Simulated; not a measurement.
# VPt3: what changed settings do

Aim: change settings of a sound input for VPt3 at random, sound and unsound, see how each run ends, and step back from each failure until it runs.

Method: DFT PBE, scalar-relativistic, plane waves, PAW for the reference; the trials change it, as their inputs show.

3 further runs of the same task are left out: 1 for a known fault of the program, 1 that didn't finish, 1 set aside as unsound or not needed.

## (1) The starting structure

It takes space group Pm-3m (No. 221, cubic). Conventional cell: a = 3.870 Å, b = 3.870 Å, c = 3.870 Å, α = 90.00°, β = 90.00°, γ = 90.00°. V (site symmetry m-3m) is surrounded by 12 Pt at 2.74 Å. Around Pt (site symmetry 4/mmm) lie 4 V at 2.74 Å and 8 Pt at 2.74 Å.

As a file:

```
V Pt
1.0
     3.87000    0.00000    0.00000
     0.00000    3.87000    0.00000
     0.00000    0.00000    3.87000
V Pt
1 3
Direct
  0.00000 0.00000 0.00000
  0.00000 0.50000 0.50000
  0.50000 0.00000 0.50000
  0.50000 0.50000 0.00000
```

The structure comes from the Crystallography Open Database; it is used as listed.

## (2) The reference run

input.yaml reads:

```yaml
crystal:
  lattice:
    - [3.87, 0.0, 0.0]
    - [0.0, 3.87, 0.0]
    - [0.0, 0.0, 3.87]
  atoms:
    - { symbol: V, position: [0.0, 0.0, 0.0], spin: 2.0 }
    - { symbol: Pt, position: [0.0, 0.5, 0.5] }
    - { symbol: Pt, position: [0.5, 0.0, 0.5] }
    - { symbol: Pt, position: [0.5, 0.5, 0.0] }
basis:
  ecutwfc: 420
kpoints:
  mp_grid: { grid: [4, 4, 4] }
hamiltonian:
  xc: pbe
scf:
  occupations: { method: gaussian, width: 0.1 }
  lower_state_search: "off"
output:
  forces: true
  stress: true
  eigenvalues: true
  populations: true
magnetization:
  spin_polarized: true
```

On the command line:

```console
> dft run input.yaml --threads 1 --pin off --max-ram 1331MiB --backend cpu --events-out ev --progress --plain --runs-dir out
```

Output (excerpt; [...] marks lines left out):

```text
Warning: RAYON_NUM_THREADS=1 ignored (pool sized by the plan → 1); use --threads N
[...]
Pseudopotentials: kind: paw
Pseudopotential: V, paw, valence charge 13, recommended cutoff 420 eV (normal), V.paw
Pseudopotential: Pt, paw, valence charge 18, recommended cutoff 420 eV (normal), Pt.paw
Functional definition: PBE
[...]
Crystal: 4 atoms, lattice volume = 57.961 Å³
Basis set: ecut = 420 eV, 1141 PW (Γ), exchange–correlation on 54×54×54 points (8 copies of the dense FFT grid, shifted against one another)
Bands: 42, of which v1, the nominal top of the filled ones, is band 34 counted from 1 (33 counted from 0)
Symmetry: 48 space group operations
Space group: Pm-3m (ITA 221), of the structure as read, at distance tolerance 3.9e-5 Å
Magnetic group: BNS 221.92 (UNI 1594), of the structure as read, at distance tolerance 3.9e-5 Å
k-points: 10 of 64
[...]
Starting moments: Σ|m| = 2 μB on 1 of 4 sites
[...]
SCF iter   1: F=—  HF=-40493.695627 eV  |F-HF|=—  |Δ(HF+E_count)|=         —  Δρ=2.26e-1 (↑1.71e-1 ↓2.26e-1)  dr2=1.57e2  dr2_m=5.73e-1  M=1.206 μB ∫|m|=1.286 μB  β_m=0.30  ethr=3.10e-3  ⟨swp⟩=5.3  Hψ=2628  notcnv=0  defer=1
[...]
spin=Collinear: Kerker preconditioning applied to the charge; magnetization (m = ρ↑ − ρ↓) channel mixes plain (no charge-response kernel on spin).
[...]
spin-set hold released at iteration 8 (site moments contracting): the magnetisation degrees of freedom join the quasi-Newton model from the next iteration; the mixer history was flushed
[...]
SCF iter  15: F=-40483.171278 eV  HF=-40483.171278 eV  |F-HF|=4.24e-8  |Δ(HF+E_count)|=   3.56e-8  Δρ=6.33e-6 (↑6.33e-6 ↓2.00e-6)  dr2=4.91e-8  dr2_m=2.88e-9  M=1.350 μB ∫|m|=1.728 μB  ethr=1.49e-10  ⟨swp⟩=7.0  Hψ=3015  notcnv=0
[...]
SCF converged after 15 iterations
Magnetization: 1.3505 μB (34.1752 up, 32.8248 down)
Absolute magnetization: 1.7318 μB (∫|ρ↑−ρ↓|, with the PAW one-centre terms)
Spin contamination: 0.0738 ħ² per cell (⟨S²⟩ above its minimum at these occupations)
Per-site moments (μB) at R_I (Å): [(1.3945506714049283, 1.1288075878166748), (-0.049208514896739365, 1.1288075878166748), (-0.0492085148967395, 1.1288075878166748), (-0.04920851489673928, 1.1288075878166748)]
Free energy (F): -40483.171278 eV
[...]
E sigma→0 (E₀):  -40483.163223 eV
Entropy (-TS):   -0.016110 eV (-4.027 meV/atom)
Fermi energy:    22.752055 eV
[...]
--- Forces (eV/Å), atoms counted from 1 ---
  atom   1  V     -0.00000000     0.00000000     0.00000000
  atom   2  Pt     0.00000000     0.00000000     0.00000000
  atom   3  Pt     0.00000000    -0.00000000     0.00000000
  atom   4  Pt    -0.00000000    -0.00000000     0.00000000
[...]
--- Stress (GPa, compression-positive) ---
        9.882299       0.000000       0.000000
       -0.000000       9.882299       0.000000
        0.000000       0.000000       9.882299
  P = ⅓ Tr σ = 9.8823 GPa (98.823 kbar)
--- Band table (eV; the first three rows and the last of 20) ---
[...]
--- Löwdin populations: 4 sites ---
  site symbol       q [e]    m [muB]
     0      V     12.6635     1.5520
     1     Pt     17.8870    -0.0667
     2     Pt     17.8870    -0.0667
     3     Pt     17.8870    -0.0667
  spilling = 0.010084 (of n_electrons = 67.000000)
```

Run time: 9.7 s. Hardware: 1 thread of an x86-64 CPU, shared host; peak memory 0.35 GiB.

By site:

| atom | moment in the atom's sphere (μB) | Löwdin electrons |
| --- | --- | --- |
| V1 | 1.39 | 12.66 |
| Pt2 | -0.05 | 17.89 |
| Pt3 | -0.05 | 17.89 |
| Pt4 | -0.05 | 17.89 |

The Löwdin counts miss 0.68 of the 67 electrons, which the atomic orbitals do not span, so they are no charges.

Read-out: -10120.7908 eV/atom at zero smearing, pressure 9.88 GPa and no gap on the mesh. Site moments in spheres: V +1.39 μB; cell moment 1.35 μB.

Settings here are deliberately varied, not converged. Energies are extrapolated to zero smearing. Many trials also carry a cap on SCF cycles, which stays when other changes are undone.

## (3) Trial 1

Changes to input.yaml since step 2:

```diff
@@ -6,3 +6,3 @@
   atoms:
-    - { symbol: V, position: [0.0, 0.0, 0.0], spin: 2.0 }
+    - { symbol: V, position: [0.0, 0.0, 0.0], spin: 1.53 }
     - { symbol: Pt, position: [0.0, 0.5, 0.5] }
@@ -16,2 +16,3 @@
   xc: pbe
+  dispersion: d3bjatm
 scf:
```

On the command line:

```console
> dft run input.yaml --threads 1 --pin off --max-ram 1331MiB --backend cpu --events-out ev --progress --plain --runs-dir out
```

Output:

```text
Warning: RAYON_NUM_THREADS=1 ignored (pool sized by the plan → 1); use --threads N
Engine: dft, x86_64-unknown-linux-gnu
Pseudopotentials: kind: paw
Pseudopotential: V, paw, valence charge 13, recommended cutoff 420 eV (normal), V.paw
Pseudopotential: Pt, paw, valence charge 18, recommended cutoff 420 eV (normal), Pt.paw
Functional definition: PBE
  parameter kappa = 0.804
  parameter beta = 0.06672455060314922
  exchange = pbe_x(kappa = kappa, mu = beta*pi^2/3)
  correlation = pbe_c(beta = beta)
Crystal: 4 atoms, lattice volume = 57.961 Å³
Basis set: ecut = 420 eV, 1141 PW (Γ), exchange–correlation on 54×54×54 points (8 copies of the dense FFT grid, shifted against one another)
Bands: 42, of which v1, the nominal top of the filled ones, is band 34 counted from 1 (33 counted from 0)
Symmetry: 48 space group operations
Space group: Pm-3m (ITA 221), of the structure as read, at distance tolerance 3.9e-5 Å
Magnetic group: BNS 221.92 (UNI 1594), of the structure as read, at distance tolerance 3.9e-5 Å
k-points: 10 of 64
Non-local potential: V, projectors of the file, l = 0: 3, l = 1: 2, l = 2: 3, l = 3: 1
Non-local potential: Pt, projectors of the file, l = 0: 3, l = 1: 2, l = 2: 2, l = 3: 1
PAW form: soft (Blöchl's): semilocal exchange-correlation on the pseudo side does not see the compensation charge
PAW one-centre angular grid: V, 590 points (default); XC on 64 Gauss nodes
PAW one-centre angular grid: Pt, 590 points (default); XC on 64 Gauss nodes
Initial density: superposition of atomic densities (chi_scale 0.1, normalization cell, long waves kept (reshape's long-wave potential 0.00 eV rms))
Starting moments: Σ|m| = 1.53 μB on 1 of 4 sites
Initial wavefunctions: pseudopotential atomic-orbital guess
Functional: x = pbe(κ = 0.804, μ = 0.2195149727645171), c = pbe(β = 0.06672455060314922)
SCF iter   1: F=—  HF=-40496.516311 eV  |F-HF|=—  |Δ(HF+E_count)|=         —  Δρ=2.22e-1 (↑1.79e-1 ↓2.22e-1)  dr2=1.61e2  dr2_m=3.14e-1  M=1.031 μB ∫|m|=1.080 μB  β_m=0.30  ethr=3.10e-3  ⟨swp⟩=5.3  Hψ=2635  notcnv=0  defer=1
preconditioner: auto → Kerker (q_TF=auto, 2.795 Å⁻¹)  [metal: Δε(μ)=0.019 eV  Ē_g=6.974 eV  σ=0.100 eV  W_gap=0.11  n_scr=18 (ndim 8)  ℏωp=28.9 eV  f_vac=0.000  D(μ)=6.45/eV (n_scr^D=80)]
spin=Collinear: Kerker preconditioning applied to the charge; magnetization (m = ρ↑ − ρ↓) channel mixes plain (no charge-response kernel on spin).
SCF iter   2: F=—  HF=-40489.764834 eV  |F-HF|=—  |Δ(HF+E_count)|=    6.75e0  Δρ=1.41e-1 (↑1.41e-1 ↓6.58e-2)  dr2=2.80e1  dr2_m=7.99e-1  M=0.630 μB ∫|m|=0.648 μB  β_m=0.30  ethr=3.10e-3  ⟨swp⟩=3.9  Hψ=1914  notcnv=0  defer=37
SCF iter   3: F=—  HF=-40486.577782 eV  |F-HF|=—  |Δ(HF+E_count)|=    3.19e0  Δρ=5.63e-2 (↑5.63e-2 ↓3.79e-2)  dr2=4.67e0  dr2_m=6.11e-2  M=0.961 μB ∫|m|=1.029 μB  β_m=0.30  ethr=3.10e-3  ⟨swp⟩=2.9  Hψ=1596  notcnv=0  defer=37
SCF iter   4: F=—  HF=-40489.995438 eV  |F-HF|=—  |Δ(HF+E_count)|=    3.42e0  Δρ=1.70e-1 (↑1.70e-1 ↓1.60e-1)  dr2=9.24e1  dr2_m=1.92e-2  M=1.066 μB ∫|m|=1.090 μB  β_m=1.00  ethr=3.10e-3  ⟨swp⟩=3.6  Hψ=1904  notcnv=0  defer=40
SCF iter   5: F=—  HF=-40486.046096 eV  |F-HF|=—  |Δ(HF+E_count)|=    3.95e0  Δρ=3.87e-2 (↑3.87e-2 ↓3.55e-2)  dr2=4.44e0  dr2_m=1.04e-2  M=0.873 μB ∫|m|=0.961 μB  β_m=1.00  ethr=3.10e-3  ⟨swp⟩=3.1  Hψ=1847  notcnv=0  defer=36
SCF iter   6: F=—  HF=-40486.059240 eV  |F-HF|=—  |Δ(HF+E_count)|=   1.31e-2  Δρ=6.12e-2 (↑6.12e-2 ↓2.22e-2)  dr2=5.67e0  dr2_m=2.78e-1  M=1.415 μB ∫|m|=1.543 μB  β_m=1.00  ethr=3.10e-3  ⟨swp⟩=2.4  Hψ=1507  notcnv=0  defer=37
SCF iter   7: F=—  HF=-40485.809361 eV  |F-HF|=—  |Δ(HF+E_count)|=   2.50e-1  Δρ=2.40e-2 (↑2.40e-2 ↓1.41e-2)  dr2=1.13e0  dr2_m=1.42e-2  M=1.378 μB ∫|m|=1.615 μB  β_m=1.00  ethr=3.10e-3  ⟨swp⟩=2.1  Hψ=1034  notcnv=0  defer=36
SCF iter   8: F=—  HF=-40485.759530 eV  |F-HF|=—  |Δ(HF+E_count)|=   4.98e-2  Δρ=6.26e-3 (↑6.26e-3 ↓5.32e-3)  dr2=8.54e-2  dr2_m=6.84e-4  M=1.326 μB ∫|m|=1.622 μB  β_m=0.30  ethr=1.69e-3  ⟨swp⟩=2.0  Hψ=962  notcnv=0  defer=36
Mixer restart at iter 8: flushing history
spin-set hold released at iteration 8 (site moments contracting): the magnetisation degrees of freedom join the quasi-Newton model from the next iteration; the mixer history was flushed
SCF iter   9: F=—  HF=-40485.764490 eV  |F-HF|=—  |Δ(HF+E_count)|=   4.96e-3  Δρ=3.04e-3 (↑2.36e-3 ↓3.04e-3)  dr2=6.38e-3  dr2_m=5.32e-4  M=1.320 μB ∫|m|=1.617 μB  β_m=0.34  ethr=1.27e-4  ⟨swp⟩=2.0  Hψ=981  notcnv=0  defer=36
SCF iter  10: F=—  HF=-40485.769071 eV  |F-HF|=—  |Δ(HF+E_count)|=   4.58e-3  Δρ=2.45e-3 (↑2.45e-3 ↓1.99e-3)  dr2=4.94e-3  dr2_m=5.77e-4  M=1.331 μB ∫|m|=1.645 μB  β_m=0.42  ethr=9.53e-6  ⟨swp⟩=1.3  Hψ=829  notcnv=0  defer=36
SCF iter  11: F=—  HF=-40485.773498 eV  |F-HF|=—  |Δ(HF+E_count)|=   4.43e-3  Δρ=1.28e-3 (↑1.28e-3 ↓1.05e-3)  dr2=5.78e-4  dr2_m=4.43e-4  M=1.344 μB ∫|m|=1.686 μB  β_m=0.79  ethr=7.38e-6  ⟨swp⟩=1.4  Hψ=840  notcnv=0  defer=36
SCF iter  12: F=—  HF=-40485.774319 eV  |F-HF|=—  |Δ(HF+E_count)|=   8.21e-4  Δρ=3.50e-4 (↑3.50e-4 ↓2.62e-4)  dr2=2.76e-4  dr2_m=6.74e-6  M=1.349 μB ∫|m|=1.723 μB  β_m=0.87  ethr=8.62e-7  ⟨swp⟩=2.1  Hψ=1282  notcnv=0  defer=36
SCF iter  13: F=—  HF=-40485.774300 eV  |F-HF|=—  |Δ(HF+E_count)|=   1.91e-5  Δρ=4.97e-5 (↑3.61e-5 ↓4.97e-5)  dr2=6.57e-7  dr2_m=8.30e-7  M=1.350 μB ∫|m|=1.727 μB  β_m=0.94  ethr=4.12e-7  ⟨swp⟩=1.2  Hψ=812  notcnv=0  defer=36
SCF iter  14: F=—  HF=-40485.774319 eV  |F-HF|=—  |Δ(HF+E_count)|=   1.92e-5  Δρ=2.05e-5 (↑2.05e-5 ↓1.44e-5)  dr2=9.47e-7  dr2_m=5.71e-9  M=1.351 μB ∫|m|=1.728 μB  β_m=0.97  ethr=9.81e-10  ⟨swp⟩=2.0  Hψ=1421  notcnv=0  defer=36
SCF iter  15: F=-40485.774319 eV  HF=-40485.774319 eV  |F-HF|=7.20e-10  |Δ(HF+E_count)|=   6.11e-8  Δρ=3.32e-6 (↑3.32e-6 ↓1.75e-6)  dr2=3.03e-9  dr2_m=2.17e-9  M=1.351 μB ∫|m|=1.728 μB  ethr=1.49e-10  ⟨swp⟩=6.7  Hψ=2989  notcnv=0
SCF 1 converged in 15 iterations: F = -40485.774319 eV  dr2 = 3.03e-9
SCF converged after 15 iterations
Magnetization: 1.3505 μB (34.1753 up, 32.8247 down)
Absolute magnetization: 1.7319 μB (∫|ρ↑−ρ↓|, with the PAW one-centre terms)
Spin contamination: 0.0738 ħ² per cell (⟨S²⟩ above its minimum at these occupations)
Per-site moments (μB) at R_I (Å): [(1.3945864033521542, 1.1288075878166748), (-0.04921168777463527, 1.1288075878166748), (-0.04921168777463487, 1.1288075878166748), (-0.049211687774635346, 1.1288075878166748)]
Free energy (F): -40485.774319 eV
Harris-Foulkes:  -40485.774319 eV  (|F-HF|=7.20e-10)
Internal energy: -40485.758208 eV  (E = F + TS)
E sigma→0 (E₀):  -40485.766264 eV
Entropy (-TS):   -0.016111 eV (-4.028 meV/atom)
Fermi energy:    22.752016 eV
--- Per-component energies (eV) ---
  E_band       = -529.238423
  E_kinetic    = 2252.269373
  E_local      = -5292.503258  (includes V_loc(G=0)·N_el)
  E_nonlocal   = 550.853150
  E_hartree    = 2050.619990
  E_xc         = -918.966398
  E_vxc        = -1078.161600  (∫ρ·V_xc dr)
  E_paw        = -29474.245939  (= ΣΔE_a)
  E_vpaw       = -1062.939385  (= ΣTr[D̂ρ^β])
  E_aug_tail   = 0.000788  (compensation charges beyond the density's cutoff)
  E_ewald      = -9651.182873
  E_disp       = -2.603041  (pairwise vdW)
  E_smearing   = -0.016111  (= −TS)
  E_closure    = 0.000000  (closes the sum)
  Σ components = -40485.774319   (vs F -40485.774319, Δ=0.00e0)
--- Forces (eV/Å), atoms counted from 1 ---
  atom   1  V     -0.00000000     0.00000000    -0.00000000
  atom   2  Pt     0.00000000    -0.00000000     0.00000000
  atom   3  Pt     0.00000000    -0.00000000     0.00000000
  atom   4  Pt     0.00000000     0.00000000     0.00000000
  max |Σ_I F_I| component: 1.25e-28 eV/Å
--- Stress (GPa, compression-positive) ---
        3.654595      -0.000000       0.000000
       -0.000000       3.654595       0.000000
        0.000000       0.000000       3.654595
  P = ⅓ Tr σ = 3.6546 GPa (36.546 kbar)
--- Band table (eV; the first three rows and the last of 20) ---
  k-point 0 ↑: bands = ["-76.2421", "-76.2016", "-76.2016", "-42.7751", "-30.6381", "-30.6381", "-30.6381", "-30.4021", "-30.4021", "-30.4021", "-30.2707", "-30.2707", "-30.2707", "-16.6005", "-16.6005", "-16.6005", "12.4744", "15.2289", "15.7494", "15.7494", "16.0042", "16.0042", "16.0042", "19.1952", "19.1952", "19.1952", "21.1549", "21.1549", "22.4613", "22.9947", "22.9947", "22.9947", "23.3655", "23.3655", "24.0455", "24.0455", "24.0455", "24.3793", "24.3793", "24.3793", "31.3428", "31.3428"]
  k-point 1 ↑: bands = ["-76.2369", "-76.2068", "-76.2016", "-42.7752", "-30.6091", "-30.6091", "-30.5863", "-30.4117", "-30.4117", "-30.4041", "-30.3266", "-30.2906", "-30.2906", "-16.6092", "-16.6024", "-16.6024", "13.2843", "15.7190", "15.9952", "16.2951", "16.4105", "16.5163", "16.5163", "18.7305", "19.4029", "19.4029", "20.4833", "20.7756", "20.7756", "21.2581", "21.5857", "21.7034", "22.8995", "22.9175", "22.9175", "22.9966", "23.0709", "24.0417", "27.4440", "27.4440", "30.5925", "31.8216"]
  k-point 2 ↑: bands = ["-76.2286", "-76.2151", "-76.2016", "-42.7754", "-30.5708", "-30.5708", "-30.4608", "-30.4564", "-30.4311", "-30.4311", "-30.4062", "-30.3100", "-30.3100", "-16.6179", "-16.6043", "-16.6043", "14.7420", "15.8418", "16.4661", "16.7456", "17.4476", "17.6939", "17.6939", "18.1139", "18.3999", "18.3999", "19.2989", "19.6878", "20.2262", "20.2262", "20.3346", "21.5476", "22.0157", "22.0157", "22.2761", "22.7830", "22.9986", "24.0388", "30.0422", "30.5413", "30.5413", "31.1982"]
  k-point 9 ↓: bands = ["-76.2388", "-76.2388", "-76.2388", "-41.3424", "-30.7888", "-30.6250", "-30.6250", "-30.6250", "-30.3210", "-30.3210", "-30.3088", "-30.3088", "-30.3088", "-15.1921", "-15.1921", "-15.1921", "15.3404", "15.3404", "15.3404", "15.6950", "18.3262", "18.3262", "18.3262", "19.2384", "19.2384", "19.2384", "19.9547", "19.9547", "21.8849", "22.2012", "22.2012", "22.2012", "22.4902", "22.4902", "22.4902", "24.1836", "24.1836", "24.1836", "24.7220", "24.7220", "28.6101", "28.6101"]
--- Löwdin populations: 4 sites ---
  site symbol       q [e]    m [muB]
     0      V     12.6636     1.5520
     1     Pt     17.8869    -0.0667
     2     Pt     17.8869    -0.0667
     3     Pt     17.8869    -0.0667
  spilling = 0.010084 (of n_electrons = 67.000000)
```

It took 10 s on 1 thread of an x86-64 CPU, shared host; peak memory 0.36 GiB.

The run converges in 15 SCF iterations on 10 irreducible k-points: pressure 3.65 GPa, no gap on the mesh, cell moment 1.35 μB.

## (4) Trial 2

input.yaml reads:

```yaml
crystal:
  lattice:
    - [3.9705641482, 0.0, 0.0]
    - [0.0, 3.9705641482, 0.0]
    - [0.0, 0.0, 3.9705641482]
  atoms:
    - { symbol: V, position: [0.0, 0.0, 0.0], spin: 1.53 }
    - { symbol: Pt, position: [0.0, 0.5, 0.5] }
    - { symbol: Pt, position: [0.5, 0.0, 0.5] }
    - { symbol: Pt, position: [0.5, 0.5, 0.0] }
basis:
  ecutwfc: "27 Ry"
kpoints:
  mp_grid: { grid: [4, 4, 4], kspacing: 0.4 }
hamiltonian:
  xc: pbe
  pseudopotentials: { kind: nc }
scf:
  occupations: { method: gaussian, width: 0.1 }
  lower_state_search: "off"
  max_iter: 98
output:
  forces: true
  stress: true
  eigenvalues: true
  populations: true
magnetization:
  spin_polarized: true
```

On the command line:

```console
> dft run input.yaml --threads 1 --pin off --max-ram 1331MiB --backend cpu --events-out ev --progress --plain --runs-dir out
```

Output:

```text
Error: invalid value for `kpoints.mp_grid.kspacing`: mutually exclusive with `grid` — set one or the other
```

It took 0.08 s on 1 thread, shared host; peak memory 0.06 GiB.

The program refuses the input.

## (5) Trial 2, with the k-points set back

Changes to input.yaml since step 4:

```diff
@@ -13,3 +13,3 @@
 kpoints:
-  mp_grid: { grid: [4, 4, 4], kspacing: 0.4 }
+  mp_grid: { grid: [4, 4, 4] }
 hamiltonian:
```

On the command line:

```console
> dft run input.yaml --threads 1 --pin off --max-ram 1331MiB --backend cpu --events-out ev --progress --plain --runs-dir out
```

Output (excerpt; [...] marks lines left out):

```text
Warning: basis.ecutwfc = 367.353714320838 eV is below the records' recommended 1142.878222 eV, and the density's cutoff is lower with it unless basis.ecutrho_ratio is high enough to keep the records' density cutoff: compare with a run at a higher cutoff
Warning: RAYON_NUM_THREADS=1 ignored (pool sized by the plan → 1); use --threads N
[...]
Pseudopotentials: kind: nc
Pseudopotential: V, nc, valence charge 13, recommended cutoff 1142.878222 eV (normal), V.nc.paw
Pseudopotential: Pt, nc, valence charge 18, recommended cutoff 1142.878222 eV (normal), Pt.nc.paw
Functional definition: PBE
[...]
Crystal: 4 atoms, lattice volume = 62.597 Å³
Basis set: ecut = 367.353714320838 eV, 1021 PW (Γ), exchange–correlation on 50×50×50 points (8 copies of the dense FFT grid, shifted against one another)
Bands: 42, of which v1, the nominal top of the filled ones, is band 34 counted from 1 (33 counted from 0)
Symmetry: 48 space group operations
Space group: Pm-3m (ITA 221), of the structure as read, at distance tolerance 4.0e-5 Å
[...]
Per-site moments (μB) at R_I (Å): [(0.726029709365859, 1.1581402941604682), (-0.00988324359369009, 1.1581402941604682), (-0.009883243593689372, 1.1581402941604682), (-0.009883243593689906, 1.1581402941604682)]
Free energy (F): -12663.158913 eV
[...]
E sigma→0 (E₀):  -12663.151874 eV
Entropy (-TS):   -0.014079 eV (-3.520 meV/atom)
Fermi energy:    21.604308 eV
[...]
--- Forces (eV/Å), atoms counted from 1 ---
  atom   1  V     -0.00000000     0.00000000     0.00000000
  atom   2  Pt     0.00000000    -0.00000000    -0.00000000
  atom   3  Pt     0.00000000    -0.00000000     0.00000000
  atom   4  Pt     0.00000000    -0.00000000     0.00000000
[...]
--- Stress (GPa, compression-positive) ---
       -0.329001       0.000000       0.000000
       -0.000000      -0.329001       0.000000
        0.000000       0.000000      -0.329001
  P = ⅓ Tr σ = -0.3290 GPa (-3.290 kbar)
--- Band table (eV; the first three rows and the last of 20) ---
[...]
--- Löwdin populations: 4 sites ---
  site symbol       q [e]    m [muB]
     0      V     12.2810     0.8325
     1     Pt     17.9499    -0.0242
     2     Pt     17.9499    -0.0242
     3     Pt     17.9499    -0.0242
  spilling = 0.012976 (of n_electrons = 67.000000)
```

Wall time 7.8 s (1 thread of an x86-64 CPU, shared host); peak memory 0.28 GiB.

The run converges in 15 SCF iterations on 10 irreducible k-points: pressure -0.33 GPa, no gap on the mesh, cell moment 0.81 μB. It warns that the cutoff lies under the recommended one; that the state wasn't tested for a lower one.

(Continued in part 2 of 2.)
